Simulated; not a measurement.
# BN with one N vacancy: a line through a two-coordinate scan

How does the energy of BN with one N vacancy (15 atoms in the cell, cell charge +3) vary with shift of N10 across the path, along [1 -1 0], at path of N10 from its site (0) to the vacancy (1), 2.523 Å = 0.250?

Program: an electronic-structure code. Level of theory: DFT LDA, scalar-relativistic, plane waves, PAW. These are calculated values, not measurements.

1 further run of the same task is left out (set aside as unsound or not needed).

## (1) The starting structure

Symmetry: P6_3mc, No. 186, hexagonal system. Conventional cell: a = 2.523 Å, b = 2.523 Å, c = 4.174 Å, α = 90.00°, β = 90.00°, γ = 120.00°. Around B (site symmetry 3m) lie 4 N at 1.55 to 1.56 Å. N (site symmetry 3m) has 4 B at 1.55 to 1.56 Å as nearest neighbours.

As a file:

```
B N
1.0
     2.52272    0.00000    0.00000
    -1.26136    2.18474    0.00000
     0.00000    0.00000    4.17430
B N
2 2
Direct
  0.66667 0.33333 0.99972
  0.33333 0.66667 0.49972
  0.66667 0.33333 0.62528
  0.33333 0.66667 0.12528
```

It goes back to an entry of the Materials Project, which need not be the stable form.

This cell was relaxed beforehand with the same method: volume 5.75 Å³/atom, gap on the mesh 4.93 eV.

## (2) What is varied

Atoms count from 1 in the order of the input.

An atom moved over a plane that holds its own site and a neighbouring vacancy.

The axes are (1) path of N10 from its site (0) to the vacancy (1), 2.523 Å: 11 values from −0.125 to 1.125; (2) shift of N10 across the path, along [1 -1 0]: 9 values from −0.700 Å.

Nothing else is relaxed (all other atoms held at the sites of the perfect crystal). Points are written as (first, second).

## (3) The run at (0.250, −0.700 Å)

input.yaml

```yaml
crystal:
  lattice:
    - [-1.2613598139, -2.1847392842, 4.1742962428]
    - [-1.2613598139, -2.1847392842, -4.1742962428]
    - [5.0454392554, 0.0, 0.0]
  atoms:
    - { symbol: B, position: [0.8331929424, 0.8334737243, 0.1666666667] }
    - { symbol: B, position: [0.8331929424, 0.8334737243, 0.6666666667] }
    - { symbol: B, position: [0.3331929424, 0.3334737243, 0.1666666667] }
    - { symbol: B, position: [0.3331929424, 0.3334737243, 0.6666666667] }
    - { symbol: B, position: [0.4165262757, 0.9168070576, 0.8333333333] }
    - { symbol: B, position: [0.4165262757, 0.9168070576, 0.3333333333] }
    - { symbol: B, position: [0.9165262757, 0.4168070576, 0.8333333333] }
    - { symbol: B, position: [0.9165262757, 0.4168070576, 0.3333333333] }
    - { symbol: "N", position: [0.6459737243, 0.0206929424, 0.6666666667] }
    - { symbol: "N", position: [0.1908726334, 0.5655918515, 0.0064644849] }
    - { symbol: "N", position: [0.1459737243, 0.5206929424, 0.6666666667] }
    - { symbol: "N", position: [0.2293070576, 0.1040262757, 0.8333333333] }
    - { symbol: "N", position: [0.2293070576, 0.1040262757, 0.3333333333] }
    - { symbol: "N", position: [0.7293070576, 0.6040262757, 0.8333333333] }
    - { symbol: "N", position: [0.7293070576, 0.6040262757, 0.3333333333] }
total_charge: 3
basis:
  ecutwfc: 420
kpoints:
  mp_grid: { grid: [6, 6, 6] }
hamiltonian:
  xc: lda
  pseudopotentials: { kind: paw, paw: { folder: soft_1 } }
scf:
  occupations: { method: gaussian, width: 0.05 }
output:
  forces: true
  stress: true
  eigenvalues: true
  write_density: true
  write_potential: true
  elf: true
  volumetric_format: npy
```

The run is started by

```
$ dft run input.yaml --threads 4 --pin off --max-ram 8192MiB --backend cpu --events-out ev --progress --plain --runs-dir out
```

The program printed:

```text
Warning: <dir> the record states the generating functional pbe (its physics header spells it `PBE`), which answers neither for hamiltonian.xc's functional nor for the lda family's — results may be inconsistent (PPs are generated against a specific XC)
Warning: <dir> the record states the generating functional pbe (its physics header spells it `PBE`), which answers neither for hamiltonian.xc's functional nor for the lda family's — results may be inconsistent (PPs are generated against a specific XC)
Warning: RAYON_NUM_THREADS=4 ignored (pool sized by the plan → 4); use --threads N
Engine: dft, aarch64-unknown-linux-gnu
Pseudopotentials: kind: paw
Pseudopotential: B, paw, valence charge 3, recommended cutoff 420 eV (normal), <dir>
Pseudopotential: N, paw, valence charge 5, recommended cutoff 420 eV (normal), <dir>
Functional definition: SPW92
  exchange = slater_x
  correlation = pw_c
Crystal: 15 atoms, lattice volume = 92.026 Å³
Basis set: ecut = 420 eV, 1827 PW (Γ)
Bands: 43, of which v1, the nominal top of the filled ones, is band 28 counted from 1 (27 counted from 0)
Symmetry: 1 space group operations
Space group: P1 (ITA 1), of the structure as read, at distance tolerance 4.5e-5 Å
k-points: 112 of 216 (time reversal used)
Non-local potential: B, projectors of the file, l = 0: 2, l = 1: 2, l = 2: 1
Non-local potential: N, projectors of the file, l = 0: 2, l = 1: 2, l = 2: 1
PAW form: soft (Blöchl's): semilocal exchange-correlation on the pseudo side does not see the compensation charge
PAW frozen core: B, regenerated for the run's functional, and the local potential with it (the file was generated under x = pbe(κ = 0.804, μ = 0.2195149727645171), c = pbe(β = 0.06672455060314922))
PAW frozen core: N, regenerated for the run's functional, and the local potential with it (the file was generated under x = pbe(κ = 0.804, μ = 0.2195149727645171), c = pbe(β = 0.06672455060314922))
PAW one-centre angular grid: B, 110 points (default); XC on 64 Gauss nodes
PAW one-centre angular grid: N, 110 points (default); XC on 64 Gauss nodes
Initial density: superposition of atomic densities (chi_scale 0.1, normalization cell, long waves kept (reshape's long-wave potential 0.09 eV rms))
Initial wavefunctions: pseudopotential atomic-orbital guess
Functional: x = slater, c = lda
SCF iter   1: F=—  HF=-3868.797870 eV  |F-HF|=—  |Δ(HF+E_count)|=         —  Δρ=2.20e-1  dr2=4.94e1  ethr=3.10e-3  ⟨swp⟩=6.0  Hψ=19396  notcnv=0  defer=661
preconditioner: auto → Resta (q_TF=auto, 2.512 Å⁻¹)  ε∞=3.9  [insulator: Δε(μ)=0.077 eV  Ē_g=16.980 eV  σ=0.050 eV  W_gap=0.52  n_scr=18 (ndim 8)  ℏωp=29.0 eV  f_vac=0.000  D(μ)=0.95/eV (n_scr^D=0)  ε∞_Penn≈3.9]
SCF iter   2: F=—  HF=-3855.822622 eV  |F-HF|=—  |Δ(HF+E_count)|=    1.30e1  Δρ=8.75e-2  dr2=7.24e0  ethr=3.10e-3  ⟨swp⟩=3.0  Hψ=10174  notcnv=0  defer=1013
preconditioner: auto → Kerker (q_TF=auto, 2.512 Å⁻¹)  [metal: Δε(μ)=0.029 eV  Ē_g=15.884 eV  σ=0.050 eV  W_gap=0.31  n_scr=18 (ndim 8)  ℏωp=29.0 eV  f_vac=0.000  D(μ)=0.99/eV (n_scr^D=0)]
SCF iter   3: F=—  HF=-3853.568996 eV  |F-HF|=—  |Δ(HF+E_count)|=    2.25e0  Δρ=2.65e-2  dr2=5.60e-1  ethr=3.10e-3  ⟨swp⟩=2.5  Hψ=9637  notcnv=0  defer=990
SCF iter   4: F=—  HF=-3853.399711 eV  |F-HF|=—  |Δ(HF+E_count)|=   1.69e-1  Δρ=5.58e-3  dr2=2.82e-2  ethr=9.99e-4  ⟨swp⟩=2.8  Hψ=8225  notcnv=0  defer=983
SCF iter   5: F=—  HF=-3853.393963 eV  |F-HF|=—  |Δ(HF+E_count)|=   5.75e-3  Δρ=1.66e-3  dr2=4.08e-3  ethr=5.04e-5  ⟨swp⟩=2.9  Hψ=7216  notcnv=0  defer=983
SCF iter   6: F=—  HF=-3853.393231 eV  |F-HF|=—  |Δ(HF+E_count)|=   7.32e-4  Δρ=4.07e-4  dr2=3.37e-4  ethr=7.29e-6  ⟨swp⟩=2.2  Hψ=6224  notcnv=0  defer=983
SCF iter   7: F=—  HF=-3853.393149 eV  |F-HF|=—  |Δ(HF+E_count)|=   8.23e-5  Δρ=9.34e-5  dr2=1.35e-5  ethr=6.02e-7  ⟨swp⟩=2.9  Hψ=6428  notcnv=0  defer=983
SCF iter   8: F=—  HF=-3853.393146 eV  |F-HF|=—  |Δ(HF+E_count)|=   2.86e-6  Δρ=2.34e-5  dr2=6.39e-7  ethr=2.41e-8  ⟨swp⟩=2.6  Hψ=7475  notcnv=0  defer=983
SCF iter   9: F=-3853.393146 eV  HF=-3853.393146 eV  |F-HF|=2.63e-8  |Δ(HF+E_count)|=   9.79e-8  Δρ=6.44e-6  dr2=4.16e-8  ethr=1.79e-10  ⟨swp⟩=18.9  Hψ=40626  notcnv=0
SCF 1 converged in 9 iterations: F = -3853.393146 eV  dr2 = 4.16e-8
SCF converged after 9 iterations
Free energy (F): -3853.393146 eV
Harris-Foulkes:  -3853.393146 eV  (|F-HF|=2.63e-8)
Internal energy: -3853.390816 eV  (E = F + TS)
E sigma→0 (E₀):  -3853.391981 eV
Entropy (-TS):   -0.002329 eV (-0.155 meV/atom)
Fermi energy:    9.836266 eV
--- Per-component energies (eV) ---
  E_band       = 129.505612
  E_kinetic    = 1260.873753
  E_local      = -1398.257416  (includes V_loc(G=0)·N_el)
  E_nonlocal   = 318.661381
  E_hartree    = 456.530000
  E_xc         = -641.339157
  E_vxc        = -791.835190  (∫ρ·V_xc dr)
  E_paw        = -1409.058359  (= ΣΔE_a)
  E_vpaw       = -173.002599  (= ΣTr[D̂ρ^β])
  E_aug_tail   = 0.005940  (compensation charges beyond the density's cutoff)
  E_ewald      = -2441.733940
  E_core_change = 0.926982  (= ΣΔE_core)
  E_smearing   = -0.002329  (= −TS)
  E_closure    = -0.000000  (closes the sum)
  E_deformation_potential = 60.442936  (in the stress; not in F)
  Σ components = -3853.393146   (vs F -3853.393146, Δ=0.00e0)
--- Forces (eV/Å), atoms counted from 1 ---
  atom   1  B     -0.82879498    -0.34099214     3.27916119
  atom   2  B      0.62586060    -0.34923485     0.56654478
  atom   3  B     -2.59249772     0.04053974     1.99750784
  atom   4  B     -0.43122703    -0.11049909     2.03406108
  atom   5  B     -2.87253598    -0.52697128    -2.52613184
  atom   6  B     -0.55558712     0.31960938    -1.97813749
  atom   7  B     -7.92077535    23.11439669   -15.38865923
  atom   8  B      2.08365693     1.14682823    -3.15800124
  atom   9  N     -0.65006213     1.02989627     1.19849244
  atom  10  N     15.82739249   -22.88001142    12.14319090
  atom  11  N     -2.87367832    -1.79378589     2.81092683
  atom  12  N      0.70990705     0.08098309     1.90924014
  atom  13  N     -0.22418795     0.08313613    -1.27048556
  atom  14  N      0.50809364     0.32202584    -2.14404558
  atom  15  N     -0.80550746    -0.13592593     0.52632575
  max |Σ_I F_I| component: 5.67e-5 eV/Å
--- Stress (GPa, compression-positive) ---
       27.490848      -5.830497       1.864626
       -5.830502      62.119159     -23.896384
        1.864629     -23.896385      32.961600
  P = ⅓ Tr σ = 40.8572 GPa (408.572 kbar)
--- Band table (eV; the first three rows and the last of 112) ---
  k-point 0: bands = ["-10.9497", "-7.4658", "-5.3138", "-4.8682", "-4.6360", "-4.2143", "-4.1869", "-0.4069", "-0.1217", "0.9732", "1.0594", "1.3624", "1.8189", "2.5374", "4.5213", "4.8292", "5.5789", "5.9195", "6.3784", "6.6115", "6.7664", "7.2391", "7.3622", "8.1293", "8.5168", "9.5824", "9.7761", "10.1798", "11.0747", "12.3462", "15.3069", "15.8708", "16.3195", "16.7302", "17.9450", "17.9712", "18.4430", "18.8293", "19.3546", "19.7192", "19.7303", "20.7053", "20.9541"]
  k-point 1: bands = ["-10.8988", "-7.4896", "-5.6476", "-4.8224", "-4.6809", "-4.2370", "-4.1007", "-0.2585", "-0.0866", "1.0447", "1.2926", "1.6139", "2.1058", "2.7844", "3.8035", "4.9098", "5.7120", "6.1159", "6.2570", "6.4356", "6.7998", "7.0525", "7.1940", "8.1075", "8.5320", "9.1808", "9.5921", "10.0327", "10.3688", "13.1280", "15.0969", "15.4813", "16.3974", "16.7545", "17.9744", "18.3797", "18.5922", "18.8802", "19.5172", "19.8467", "20.1049", "20.9524", "21.1272"]
  k-point 2: bands = ["-10.7887", "-7.5580", "-6.1143", "-4.7815", "-4.6596", "-4.3182", "-4.1492", "0.0105", "0.1675", "1.0680", "1.8693", "2.2612", "2.6364", "2.8972", "3.8781", "4.6139", "5.1932", "5.4748", "5.7510", "6.4183", "6.9288", "7.0327", "7.6459", "7.8289", "8.0601", "8.7389", "9.3973", "9.6537", "9.8713", "13.2568", "14.5875", "15.4628", "16.6364", "16.9438", "17.7024", "18.5674", "19.2007", "19.6893", "19.8557", "20.0157", "20.8168", "21.2312", "21.4243"]
  k-point 111: bands = ["-10.5417", "-6.7264", "-6.4817", "-6.3812", "-5.5738", "-4.2744", "-3.9216", "0.3728", "1.4534", "2.0723", "2.3971", "2.7190", "3.3780", "3.9403", "4.1372", "4.4662", "5.2175", "5.4287", "5.8437", "5.9927", "6.3871", "6.5085", "6.8266", "7.0082", "7.9311", "8.2710", "8.7682", "9.4323", "9.9481", "12.4284", "13.4282", "14.6166", "15.7122", "16.5070", "17.6300", "18.4162", "18.8209", "19.2082", "19.8523", "20.6240", "21.1409", "22.1755", "22.5926"]
```

It took 36 s on 4 threads of Arm Neoverse N1, shared host; peak memory 0.6 GiB.

Density in a lattice plane of the grid's cell (edges 4.88 and 4.88 Å, at 0.333 of the third edge), which holds B and N.

Values in e/Å³, 12 rows by 12 columns:
```
0.55 0.67 0.72 0.73 0.68 0.36 0.47 0.28 0.15 0.17 0.30 0.44
0.30 0.22 0.25 0.37 0.45 0.52 0.37 0.17 0.18 0.40 0.66 0.53
0.22 0.13 0.15 0.26 0.36 0.31 0.18 0.18 0.53 1.36 1.49 0.66
0.26 0.16 0.15 0.18 0.18 0.15 0.18 0.52 1.93 3.29 2.42 0.73
0.37 0.24 0.17 0.13 0.13 0.17 0.39 1.35 3.29 3.36 2.01 0.76
0.40 0.33 0.17 0.12 0.16 0.30 0.65 1.50 2.43 2.02 1.22 0.71
0.53 0.31 0.15 0.17 0.31 0.44 0.54 0.68 0.74 0.74 0.69 0.35
0.42 0.20 0.19 0.41 0.66 0.54 0.31 0.23 0.26 0.37 0.43 0.55
0.20 0.19 0.52 1.35 1.49 0.67 0.23 0.13 0.16 0.26 0.36 0.34
0.18 0.50 1.91 3.30 2.45 0.75 0.26 0.16 0.17 0.19 0.20 0.17
0.38 1.31 3.36 3.40 2.07 0.76 0.38 0.25 0.18 0.14 0.13 0.17
0.66 1.52 2.49 2.01 1.20 0.72 0.42 0.32 0.18 0.13 0.17 0.30
```
Columns run along the first of these edges and rows up along the second, over one cell in 12 and 12 even steps from the bottom left corner. Atoms in the plane (fractional): B at (0.42, 0.92), B at (0.92, 0.42), N at (0.23, 0.10), N at (0.73, 0.60).

ELF in the same plane.

Values, 12 rows by 12 columns:
```
0.51 0.64 0.69 0.78 0.37 0.00 0.15 0.34 0.15 0.22 0.36 0.36
0.20 0.19 0.31 0.35 0.11 0.16 0.29 0.13 0.15 0.55 0.72 0.49
0.19 0.07 0.16 0.32 0.36 0.29 0.11 0.10 0.50 0.79 0.83 0.63
0.38 0.19 0.21 0.26 0.22 0.10 0.11 0.47 0.62 0.38 0.65 0.70
0.44 0.38 0.31 0.17 0.12 0.16 0.48 0.77 0.38 0.21 0.80 0.83
0.12 0.50 0.34 0.16 0.20 0.34 0.70 0.83 0.65 0.78 0.91 0.45
0.28 0.54 0.19 0.22 0.38 0.37 0.51 0.63 0.67 0.78 0.41 0.01
0.57 0.23 0.16 0.55 0.72 0.50 0.21 0.19 0.32 0.38 0.13 0.31
0.24 0.11 0.49 0.78 0.82 0.62 0.19 0.08 0.22 0.45 0.57 0.58
0.14 0.47 0.62 0.36 0.63 0.69 0.36 0.23 0.37 0.52 0.52 0.25
0.51 0.78 0.36 0.19 0.81 0.81 0.45 0.42 0.45 0.39 0.28 0.22
0.73 0.84 0.66 0.82 0.91 0.42 0.11 0.42 0.36 0.23 0.25 0.37
```
Columns run along the first of these edges and rows up along the second, over one cell in 12 and 12 even steps from the bottom left corner. Atoms in the plane (fractional): B at (0.42, 0.92), B at (0.92, 0.42), N at (0.23, 0.10), N at (0.73, 0.60).

Both are smooth fields of the valence electrons: close to the nuclei they are not physical.

Outside the cores ELF peaks at 0.94 on the N–B line, 0.8 Å from N; 0.93 between the atoms, 0.6 Å from N.

## (4) Changing settings: pseudopotentials.source jth, ecutwfc left out, folder left out

Edit input.yaml of step 3 so:

```diff
@@ -22,4 +22,2 @@
 total_charge: 3
-basis:
-  ecutwfc: 420
 kpoints:
@@ -28,3 +26,3 @@
   xc: lda
-  pseudopotentials: { kind: paw, paw: { folder: soft_1 } }
+  pseudopotentials: { kind: paw, source: jth }
 scf:
@@ -33,7 +31,3 @@
   forces: true
+  eigenvalues: true
   stress: true
-  eigenvalues: true
-  write_density: true
-  write_potential: true
-  elf: true
-  volumetric_format: npy
```

The run is started by

```
$ dft run input.yaml --threads 4 --pin off --max-ram 8192MiB --backend cpu --events-out ev --progress --plain --runs-dir out
```

The program printed, shortened:

```text
Warning: <dir> the checks of this B dataset prove no rule for summing its radial tables, as where they were carried onto another mesh than they were made on, and Gregory's rule is taken, under which a leading mesh point left out moves its sums only by what lay on the interval it spanned. [...]
Warning: <dir> the checks of this N dataset prove no rule for summing its radial tables, as where they were carried onto another mesh than they were made on, and Gregory's rule is taken, under which a leading mesh point left out moves its sums only by what lay on the interval it spanned. [...]
Warning: RAYON_NUM_THREADS=4 ignored (pool sized by the plan → 4); use --threads N
[...]
Pseudopotentials: kind: paw
Pseudopotential: B, paw, valence charge 3, recommended cutoff 630 eV (normal), B.paw
Pseudopotential: N, paw, valence charge 5, recommended cutoff 1350 eV (normal), N.paw
Functional definition: SPW92
[...]
Crystal: 15 atoms, lattice volume = 92.026 Å³
Basis set: ecut = 1350 eV, 10321 PW (Γ)
Bands: 43, of which v1, the nominal top of the filled ones, is band 28 counted from 1 (27 counted from 0)
Symmetry: 1 space group operations
Space group: P1 (ITA 1), of the structure as read, at distance tolerance 4.5e-5 Å
k-points: 112 of 216 (time reversal used)
[...]
SCF iter   1: F=—  HF=-3861.813749 eV  |F-HF|=—  |Δ(HF+E_count)|=         —  Δρ=2.29e-1  dr2=5.27e1  ethr=3.10e-3  ⟨swp⟩=6.0  Hψ=27399  notcnv=0  defer=622
[...]
SCF iter   9: F=-3845.876776 eV  HF=-3845.876776 eV  |F-HF|=3.45e-8  |Δ(HF+E_count)|=   2.15e-7  Δρ=7.41e-6  dr2=5.55e-8  ethr=1.79e-10  ⟨swp⟩=17.7  Hψ=33845  notcnv=0
[...]
SCF converged after 9 iterations
Free energy (F): -3845.876776 eV
[...]
E sigma→0 (E₀):  -3845.875599 eV
Entropy (-TS):   -0.002354 eV (-0.157 meV/atom)
Fermi energy:    9.828144 eV
[...]
--- Forces (eV/Å), atoms counted from 1 ---
  atom   1  B     -0.83189460    -0.33795888     3.28285349
  atom   2  B      0.62720658    -0.34682595     0.56294286
  atom   3  B     -2.58597087     0.04225128     1.99392862
  atom   4  B     -0.43587521    -0.11595390     2.03195165
  atom   5  B     -2.88126504    -0.52613199    -2.52404925
  atom   6  B     -0.54879119     0.32880862    -1.97267942
  atom   7  B     -8.01574060    23.58488167   -15.63187998
  atom   8  B      2.08581190     1.13371646    -3.15902388
[...]
--- Stress (GPa, compression-positive) ---
       28.098032      -6.008779       1.974725
       -6.008780      63.144279     -24.346809
        1.974725     -24.346810      33.506694
  P = ⅓ Tr σ = 41.5830 GPa (415.830 kbar)
--- Band table (eV; the first three rows and the last of 112) ---
[...]
```

It took 1.7 min on 4 threads of Arm Neoverse N1, shared host; peak memory 2.1 GiB.

| run | ending | energy change | pressure (GPa) | gap (eV) | force (eV/Å) | cycles | time |
| --- | --- | --- | --- | --- | --- | --- | --- |
| step 3 | converged | - | 40.9 | 0.00 | 30.36 | 9 | 36 s |
| variant | converged | not comparable | 41.6 | 0.00 | 30.88 | 9 | 1.7 min |

After a change of potentials the difference of the totals has no physical meaning; the pressure goes from 40.9 to 41.6 GPa and the largest force goes from 30.36 to 30.88 eV/Å. The cutoff changed too.

[end of part 1 of 2]
